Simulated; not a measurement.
# ZrZn2Br3: the cost of one run

Method: DFT PBE+D3(BJ), scalar-relativistic, plane waves, PAW.

4 further runs of the same task are left out: 4 set aside as unsound or not needed.

## 1. The system as given

The conventional cell has a = 6.725 Å, b = 6.725 Å, c = 6.180 Å, α = 90.00°, β = 90.00°, γ = 120.00°. Zr (site symmetry -3m) is surrounded by 6 Br at 2.70 Å and 2 Zr at 3.09 Å. Around Br (site symmetry m2m) lie 2 Zr at 2.70 Å.

As a file:

```xyz
8
Lattice="6.7245 0.0000 0.0000 -3.3623 5.8236 0.0000 0.0000 0.0000 6.1796" Properties=species:S:1:pos:R:3 pbc="T T T"
Zr    0.0000    0.0000    3.0898
Zr    0.0000    0.0000    0.0000
Br    4.5156    0.0000    4.6347
Br    2.2578    3.9106    1.5449
Br    2.2089    0.0000    1.5449
Br    1.1045    1.9130    4.6347
Br   -2.2578    3.9106    4.6347
Br   -1.1045    1.9130    1.5449
```

It goes back to an entry of the Materials Project, which need not be the stable form.

This cell was relaxed beforehand with the same method: volume 30.25 Å³/atom, gap on the mesh none (metal).

Its energy, with the smearing taken to zero, is -25080.0660 eV for the 8-atom cell on a 6×6×6 mesh; differences below count from it.

## 2. Next: 4 Zn put on empty site 1 in one host cell

The empty site lies 2.74 Å from the nearest host atom; the cell of 1 host cell is widened for the start only if the site is tight.

The cell holds 2 Zr, 6 Br, 4 Zn: a = 6.725 Å, b = 6.725 Å, c = 6.180 Å, α = 90.00°, β = 90.00°, γ = 120.00°.

## 3. Quick check of gap, pressure and forces

Input file input.yaml:

```yaml
crystal:
  lattice:
    - [6.7245173487, 0.0, 0.0]
    - [-3.3622586744, 5.8236028521, 0.0]
    - [0.0, 0.0, 6.17958175]
  atoms:
    - { symbol: Zr, position: [1.0, 0.0, 0.5] }
    - { symbol: Zr, position: [1.0, 0.0, 0.0] }
    - { symbol: Br, position: [0.671513215, 0.0, 0.75] }
    - { symbol: Br, position: [0.671513215, 0.671513215, 0.25] }
    - { symbol: Br, position: [0.328486785, 1.0, 0.25] }
    - { symbol: Br, position: [0.328486785, 0.328486785, 0.75] }
    - { symbol: Br, position: [0.0, 0.671513215, 0.75] }
    - { symbol: Br, position: [1.0, 0.328486785, 0.25] }
    - { symbol: Zn, position: [0.3333333333, 0.6666666667, 0.0] }
    - { symbol: Zn, position: [0.6666666667, 0.3333333333, 0.0] }
    - { symbol: Zn, position: [0.6666666667, 0.3333333333, 0.5] }
    - { symbol: Zn, position: [0.3333333333, 0.6666666667, 0.5] }
basis:
  ecutwfc: 420
kpoints:
  mp_grid: { grid: [3, 3, 4] }
hamiltonian:
  xc: pbe
  dispersion: d3bj
scf:
  occupations: { method: gaussian, width: 0.1 }
output:
  forces: true
  stress: true
  eigenvalues: true
```

Started as:

```bash
$ dft run input.yaml --threads 2 --pin off --max-ram 5120MiB --backend cpu --events-out ev --progress --plain --runs-dir out
```

**Question.** How long does this run take on 2 threads of INTEL XEON PLATINUM 8581C at 2.30GHz (Emerald Rapids), shared host, and how much memory does it need?

About 3.9 s, with a peak of 0.67 GiB.
